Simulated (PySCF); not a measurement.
# Cf⁷⁶⁺, Cf⁷⁷⁺: ionisation energy in even-tempered 16s10p7d4f3g

Each state of californium is computed at each level; their differences give the ionisation energy. How far do the methods differ?

The numbers are computed with PySCF 2.14.0 (unrestricted determinants in a Gaussian basis, no spin-orbit coupling in the energies), except any that are marked as measured or tabulated.

**1. The atom as given**

| Quantity | Value |
| --- | --- |
| Element | californium (Z = 98) |
| Basis | an uncontracted even-tempered set (16 s from 27 bohr⁻², ratio 2.5; 10 p from 35 bohr⁻², ratio 2.5; 7 d from 35 bohr⁻², ratio 2.5; 4 f from 120 bohr⁻², ratio 2.7; 3 g from 190 bohr⁻², ratio 2.7) |
| Hamiltonian | the non-relativistic Hamiltonian (point nucleus) |
| State 1 | Cf⁷⁶⁺: [Ar] 3d4, high-spin 5D determinant |
| State 2 | Cf⁷⁷⁺: [Ar] 3d3, high-spin 4F determinant |
| Methods | UHF, LDA, PBE, PBE0, r2SCAN, B3LYP, PW91, MP2 |
| Core shells frozen in the correlated runs | outer shells: [Ne] (for Cf⁷⁶⁺) |

The outer shells:

Cf76+ [Ar] 3d4
```
[Ar] core
3d [↑ ][↑ ][↑ ][↑ ][  ]
```

Cf77+ [Ar] 3d3
```
[Ar] core
3d [↑ ][↑ ][↑ ][  ][  ]
```

One driver process ran all states and methods and kept the integrals in memory. Each run is shown as a PySCF script that sums up its settings (the driver passes frozen orbitals as a list and adds second-order terms of double hybrids); the logs are those of the runs themselves. The driver starts from symmetry-adapted Hartree-Fock orbitals, holds the occupation by maximum overlap and uses a logarithmic radial grid for functionals, so a plain start would take other cycles.

The integrals over 136 functions and the set-up took 0.7 s of CPU time.

**2. Cf⁷⁶⁺**

**UHF**

File input.py:

```python
from pyscf import gto, scf, dft, mp, cc
mol = gto.M(atom="Cf 0 0 0", charge=76, spin=4, symmetry="D2h",
            basis=gto.etbs([(0, 16, 27, 2.5), (1, 10, 35, 2.5), (2, 7, 35, 2.5), (3, 4, 120, 2.7), (4, 3, 190, 2.7)]))
mf = scf.UHF(mol)
mf.irrep_nelec = {'Ag': (4, 3), 'B1g': (1, 0), 'B2g': (1, 0), 'B3g': (1, 0), 'B1u': (2, 2), 'B2u': (2, 2), 'B3u': (2, 2)}
mf.kernel()
```

Standard output:

```text
damping factor = 0
level_shift factor = 0
DIIS = <class 'pyscf.scf.diis.CDIIS'>
diis_start_cycle = 1
diis_space = 10
diis_damp = 0
SCF conv_tol = 1e-09
SCF conv_tol_grad = None
number electrons alpha = 13  beta = 9
cycle= 1 E= -23264.3916815882  delta_E= -0.0102  |g|= 0.0757  |ddm|= 0.0166
cycle= 2 E= -23264.3918093096  delta_E= -0.000128  |g|= 0.0127  |ddm|= 0.00284
cycle= 3 E= -23264.391814103  delta_E= -4.79e-06  |g|= 0.000665  |ddm|= 0.000645
cycle= 4 E= -23264.3918141159  delta_E= -1.28e-08  |g|= 1.67e-06  |ddm|= 3.52e-05
cycle= 5 E= -23264.3918141159  delta_E= 1.09e-11  |g|= 3.51e-08  |ddm|= 6.35e-08
converged SCF energy = -23264.3918141159  <S^2> = 6.0000809  2S+1 = 5.0000324
```

It used 10 s of CPU time after the integrals (shared host).

The occupied shells:

```
shell  electrons  mean orbital energy (eV)  spread (eV)  rms radius (bohr)
 1s α          1                 -121365.9            0             0.0178
 1s β          1                 -121364.3            0             0.0178
 2s α          1                  -26349.3            0             0.0691
 2s β          1                  -26287.4            0             0.0691
 2p α          3                  -25754.7        3.735             0.0592
 2p β          3                  -25696.7       13.668             0.0592
 3s α          1                  -10564.8            0              0.163
 3s β          1                  -10516.1            0              0.163
 3p α          3                  -10308.9        5.386              0.154
 3p β          3                  -10241.7       15.311              0.154
 3d α          4                   -9900.5       16.079              0.131
```

⟨S²⟩ = 6.000, ⟨L²⟩ = 6.00.

Spin-orbit constants on these orbitals (cm⁻¹; bare nucleus, screened nucleus, mean field): 3d 861400, 773500, 770700. To first order in LS coupling the lowest level has J = 0 and lies 143 eV below the centre of the term.

A non-relativistic calculation at this Z misses sizeable relativistic shifts. Spin-orbit coupling is strong in this species (close to jj coupling), so the high-spin LS determinant is a model state, not a physical level.

**LDA**

input.py, as changed from the run before:

```diff
@@ -3,3 +3,3 @@
             basis=gto.etbs([(0, 16, 27, 2.5), (1, 10, 35, 2.5), (2, 7, 35, 2.5), (3, 4, 120, 2.7), (4, 3, 190, 2.7)]))
-mf = scf.UHF(mol)
+mf = dft.UKS(mol, xc="LDA,VWN")
 mf.irrep_nelec = {'Ag': (4, 3), 'B1g': (1, 0), 'B2g': (1, 0), 'B3g': (1, 0), 'B1u': (2, 2), 'B2u': (2, 2), 'B3u': (2, 2)}
```

Standard output:

```text
damping factor = 0
level_shift factor = 0
DIIS = <class 'pyscf.scf.diis.CDIIS'>
diis_start_cycle = 1
diis_space = 10
diis_damp = 0
SCF conv_tol = 1e-09
SCF conv_tol_grad = None
number electrons alpha = 13  beta = 9
XC functionals = LDA,VWN
    P. A. M. Dirac.,  Math. Proc. Cambridge Philos. Soc. 26, 376 (1930)
    F. Bloch.,  Z. Phys. 57, 545 (1929)
    S. H. Vosko, L. Wilk, and M. Nusair.,  Can. J. Phys. 58, 1200 (1980)
cycle= 1 E= -23252.8799403887  delta_E= -0.0236  |g|= 0.076  |ddm|= 0.0499
cycle= 2 E= -23252.879951381  delta_E= -1.1e-05  |g|= 0.00315  |ddm|= 0.000688
cycle= 3 E= -23252.8799514051  delta_E= -2.41e-08  |g|= 8.47e-05  |ddm|= 3.55e-05
cycle= 4 E= -23252.8799514051  delta_E= 3.27e-11  |g|= 1.99e-06  |ddm|= 1.16e-06
converged SCF energy = -23252.8799514051  <S^2> = 6.0000207  2S+1 = 5.0000083
```

CPU time 0.6 s on a shared host, the integrals not counted.

**PBE**

File input.py:

```python
from pyscf import gto, scf, dft, mp, cc
mol = gto.M(atom="Cf 0 0 0", charge=76, spin=4, symmetry="D2h",
            basis=gto.etbs([(0, 16, 27, 2.5), (1, 10, 35, 2.5), (2, 7, 35, 2.5), (3, 4, 120, 2.7), (4, 3, 190, 2.7)]))
mf = dft.UKS(mol, xc="PBE")
mf.irrep_nelec = {'Ag': (4, 3), 'B1g': (1, 0), 'B2g': (1, 0), 'B3g': (1, 0), 'B1u': (2, 2), 'B2u': (2, 2), 'B3u': (2, 2)}
mf.kernel()
```

Standard output:

```text
damping factor = 0
level_shift factor = 0
DIIS = <class 'pyscf.scf.diis.CDIIS'>
diis_start_cycle = 1
diis_space = 10
diis_damp = 0
SCF conv_tol = 1e-09
SCF conv_tol_grad = None
number electrons alpha = 13  beta = 9
XC functionals = PBE
    J. P. Perdew, K. Burke, and M. Ernzerhof.,  Phys. Rev. Lett. 77, 3865 (1996)
    J. P. Perdew, K. Burke, and M. Ernzerhof.,  Phys. Rev. Lett. 78, 1396 (1997)
    J. P. Perdew, K. Burke, and M. Ernzerhof.,  Phys. Rev. Lett. 77, 3865 (1996)
    J. P. Perdew, K. Burke, and M. Ernzerhof.,  Phys. Rev. Lett. 78, 1396 (1997)
cycle= 1 E= -23264.4107799214  delta_E= -0.016  |g|= 0.0555  |ddm|= 0.0391
cycle= 2 E= -23264.4107871227  delta_E= -7.2e-06  |g|= 0.00162  |ddm|= 0.000477
cycle= 3 E= -23264.4107871318  delta_E= -9.08e-09  |g|= 3.84e-05  |ddm|= 2.24e-05
cycle= 4 E= -23264.4107871318  delta_E= -1.46e-11  |g|= 1.76e-06  |ddm|= 4.12e-07
converged SCF energy = -23264.4107871318  <S^2> = 6.0000249  2S+1 = 5.00001
```

CPU time 0.86 s on a shared host, the integrals not counted.

**PBE0**

File input.py:

```python
from pyscf import gto, scf, dft, mp, cc
mol = gto.M(atom="Cf 0 0 0", charge=76, spin=4, symmetry="D2h",
            basis=gto.etbs([(0, 16, 27, 2.5), (1, 10, 35, 2.5), (2, 7, 35, 2.5), (3, 4, 120, 2.7), (4, 3, 190, 2.7)]))
mf = dft.UKS(mol, xc="PBE0")
mf.irrep_nelec = {'Ag': (4, 3), 'B1g': (1, 0), 'B2g': (1, 0), 'B3g': (1, 0), 'B1u': (2, 2), 'B2u': (2, 2), 'B3u': (2, 2)}
mf.kernel()
```

Standard output:

```text
damping factor = 0
level_shift factor = 0
DIIS = <class 'pyscf.scf.diis.CDIIS'>
diis_start_cycle = 1
diis_space = 10
diis_damp = 0
SCF conv_tol = 1e-09
SCF conv_tol_grad = None
number electrons alpha = 13  beta = 9
XC functionals = PBE0
    C. Adamo and V. Barone.,  J. Chem. Phys. 110, 6158 (1999)
    M. Ernzerhof and G. E. Scuseria.,  J. Chem. Phys. 110, 5029 (1999)
cycle= 1 E= -23264.6957302513  delta_E= -0.0122  |g|= 0.0517  |ddm|= 0.0309
cycle= 2 E= -23264.6957428635  delta_E= -1.26e-05  |g|= 0.00161  |ddm|= 0.000909
cycle= 3 E= -23264.6957429078  delta_E= -4.43e-08  |g|= 0.000101  |ddm|= 6.27e-05
cycle= 4 E= -23264.6957429078  delta_E= -4.73e-11  |g|= 2.55e-06  |ddm|= 2.8e-06
converged SCF energy = -23264.6957429078  <S^2> = 6.0000352  2S+1 = 5.0000141
```

CPU time 2.1 s on a shared host, the integrals not counted.

**r2SCAN**

File input.py:

```python
from pyscf import gto, scf, dft, mp, cc
mol = gto.M(atom="Cf 0 0 0", charge=76, spin=4, symmetry="D2h",
            basis=gto.etbs([(0, 16, 27, 2.5), (1, 10, 35, 2.5), (2, 7, 35, 2.5), (3, 4, 120, 2.7), (4, 3, 190, 2.7)]))
mf = dft.UKS(mol, xc="R2SCAN")
mf.irrep_nelec = {'Ag': (4, 3), 'B1g': (1, 0), 'B2g': (1, 0), 'B3g': (1, 0), 'B1u': (2, 2), 'B2u': (2, 2), 'B3u': (2, 2)}
mf.kernel()
```

Standard output:

```text
damping factor = 0
level_shift factor = 0
DIIS = <class 'pyscf.scf.diis.CDIIS'>
diis_start_cycle = 1
diis_space = 10
diis_damp = 0
SCF conv_tol = 1e-09
SCF conv_tol_grad = None
number electrons alpha = 13  beta = 9
XC functionals = R2SCAN
    J. W. Furness, A. D. Kaplan, J. Ning, J. P. Perdew, and J. Sun.,  J. Phys. Chem. Lett. 11, 8208-8215 (2020)
    J. W. Furness, A. D. Kaplan, J. Ning, J. P. Perdew, and J. Sun.,  J. Phys. Chem. Lett. 11, 9248-9248 (2020)
    J. W. Furness, A. D. Kaplan, J. Ning, J. P. Perdew, and J. Sun.,  J. Phys. Chem. Lett. 11, 8208-8215 (2020)
    J. W. Furness, A. D. Kaplan, J. Ning, J. P. Perdew, and J. Sun.,  J. Phys. Chem. Lett. 11, 9248-9248 (2020)
cycle= 1 E= -23265.3468951438  delta_E= -0.0126  |g|= 0.0527  |ddm|= 0.0298
cycle= 2 E= -23265.3469005343  delta_E= -5.39e-06  |g|= 0.000885  |ddm|= 0.000315
cycle= 3 E= -23265.3469005389  delta_E= -4.53e-09  |g|= 4.28e-05  |ddm|= 1.85e-05
cycle= 4 E= -23265.3469005388  delta_E= 1.82e-11  |g|= 2.16e-07  |ddm|= 3.66e-07
converged SCF energy = -23265.3469005388  <S^2> = 6.0000489  2S+1 = 5.0000196
```

CPU time 1.9 s on a shared host, the integrals not counted.

**B3LYP**

File input.py:

```python
from pyscf import gto, scf, dft, mp, cc
mol = gto.M(atom="Cf 0 0 0", charge=76, spin=4, symmetry="D2h",
            basis=gto.etbs([(0, 16, 27, 2.5), (1, 10, 35, 2.5), (2, 7, 35, 2.5), (3, 4, 120, 2.7), (4, 3, 190, 2.7)]))
mf = dft.UKS(mol, xc="B3LYP")
mf.irrep_nelec = {'Ag': (4, 3), 'B1g': (1, 0), 'B2g': (1, 0), 'B3g': (1, 0), 'B1u': (2, 2), 'B2u': (2, 2), 'B3u': (2, 2)}
mf.kernel()
```

Standard output:

```text
damping factor = 0
level_shift factor = 0
DIIS = <class 'pyscf.scf.diis.CDIIS'>
diis_start_cycle = 1
diis_space = 10
diis_damp = 0
SCF conv_tol = 1e-09
SCF conv_tol_grad = None
number electrons alpha = 13  beta = 9
XC functionals = B3LYP
    P. J. Stephens, F. J. Devlin, C. F. Chabalowski, and M. J. Frisch.,  J. Phys. Chem. 98, 11623 (1994)
cycle= 1 E= -23265.0032731079  delta_E= -0.0137  |g|= 0.0515  |ddm|= 0.0339
cycle= 2 E= -23265.003282319  delta_E= -9.21e-06  |g|= 0.00126  |ddm|= 0.000727
cycle= 3 E= -23265.0032823402  delta_E= -2.12e-08  |g|= 9.25e-05  |ddm|= 4.35e-05
cycle= 4 E= -23265.0032823403  delta_E= -9.09e-11  |g|= 3.66e-06  |ddm|= 1.92e-06
converged SCF energy = -23265.0032823403  <S^2> = 6.0000314  2S+1 = 5.0000126
```

It used 2.2 s of CPU time after the integrals (shared host).

**PW91**

File input.py:

```python
from pyscf import gto, scf, dft, mp, cc
mol = gto.M(atom="Cf 0 0 0", charge=76, spin=4, symmetry="D2h",
            basis=gto.etbs([(0, 16, 27, 2.5), (1, 10, 35, 2.5), (2, 7, 35, 2.5), (3, 4, 120, 2.7), (4, 3, 190, 2.7)]))
mf = dft.UKS(mol, xc="PW91,PW91")
mf.irrep_nelec = {'Ag': (4, 3), 'B1g': (1, 0), 'B2g': (1, 0), 'B3g': (1, 0), 'B1u': (2, 2), 'B2u': (2, 2), 'B3u': (2, 2)}
mf.kernel()
```

Standard output:

```text
damping factor = 0
level_shift factor = 0
DIIS = <class 'pyscf.scf.diis.CDIIS'>
diis_start_cycle = 1
diis_space = 10
diis_damp = 0
SCF conv_tol = 1e-09
SCF conv_tol_grad = None
number electrons alpha = 13  beta = 9
XC functionals = PW91,PW91
    J. P. Perdew. In P. Ziesche and H. Eschrig, editors, Proceedings of the 75. WE-Heraeus-Seminar and 21st Annual International Symposium on Electronic Structure of Solids, 11. Berlin, 1991. Akademie Verlag.
    J. P. Perdew, J. A. Chevary, S. H. Vosko, K. A. Jackson, M. R. Pederson, D. J. Singh, and C. Fiolhais.,  Phys. Rev. B 46, 6671 (1992)
    J. P. Perdew, J. A. Chevary, S. H. Vosko, K. A. Jackson, M. R. Pederson, D. J. Singh, and C. Fiolhais.,  Phys. Rev. B 48, 4978 (1993)
    J. P. Perdew. In P. Ziesche and H. Eschrig, editors, Proceedings of the 75. WE-Heraeus-Seminar and 21st Annual International Symposium on Electronic Structure of Solids, 11. Berlin, 1991. Akademie Verlag.
    J. P. Perdew, J. A. Chevary, S. H. Vosko, K. A. Jackson, M. R. Pederson, D. J. Singh, and C. Fiolhais.,  Phys. Rev. B 46, 6671 (1992)
    J. P. Perdew, J. A. Chevary, S. H. Vosko, K. A. Jackson, M. R. Pederson, D. J. Singh, and C. Fiolhais.,  Phys. Rev. B 48, 4978 (1993)
cycle= 1 E= -23265.7095137296  delta_E= -0.0168  |g|= 0.0559  |ddm|= 0.0396
cycle= 2 E= -23265.7095212766  delta_E= -7.55e-06  |g|= 0.0019  |ddm|= 0.000511
cycle= 3 E= -23265.7095212882  delta_E= -1.17e-08  |g|= 6.57e-05  |ddm|= 2.65e-05
cycle= 4 E= -23265.7095212883  delta_E= -2.18e-11  |g|= 2.01e-06  |ddm|= 7.88e-07
converged SCF energy = -23265.7095212883  <S^2> = 6.0000242  2S+1 = 5.0000097
```

CPU time 0.93 s on a shared host, the integrals not counted.

**MP2 (outer shells)**

File input.py:

```python
from pyscf import gto, scf, dft, mp, cc
mol = gto.M(atom="Cf 0 0 0", charge=76, spin=4, symmetry="D2h",
            basis=gto.etbs([(0, 16, 27, 2.5), (1, 10, 35, 2.5), (2, 7, 35, 2.5), (3, 4, 120, 2.7), (4, 3, 190, 2.7)]))
mf = scf.UHF(mol)
mf.irrep_nelec = {'Ag': (4, 3), 'B1g': (1, 0), 'B2g': (1, 0), 'B3g': (1, 0), 'B1u': (2, 2), 'B2u': (2, 2), 'B3u': (2, 2)}
mf.kernel()
mp.UMP2(mf, frozen=5).kernel()
```

The driver printed no log here.

It used 1.2 s of CPU time after the integrals (shared host).

With 12 electrons correlated, the MP2 correlation energy is -0.53607 hartree (-0.19341 same spin, -0.34266 opposite spin); the SCS form gives -0.47566. Largest pairs of shells: 3p-3p -0.2218, 3p-3d -0.1861, 3s-3p -0.0448, 3d-3d -0.0431, 3s-3d -0.0313.

Radial density 4πr²ρ of Cf⁷⁶⁺ at UHF:

```
r (bohr)  density  spin density
0.000256    0.529         0.000
0.000430     1.45         0.000
0.000723     3.87         0.000
 0.00122     9.93         0.000
 0.00205     23.9         0.000
 0.00344     51.5        -0.001
 0.00579     92.4        -0.001
 0.00973      125         0.004
  0.0164      120         0.100
  0.0275      130         1.172
  0.0463      167         8.469
  0.0779      103        29.281
   0.131      105        30.485
   0.220     23.0         4.258
   0.371    0.227         0.037
```

(Continued in part 2 of 2.)
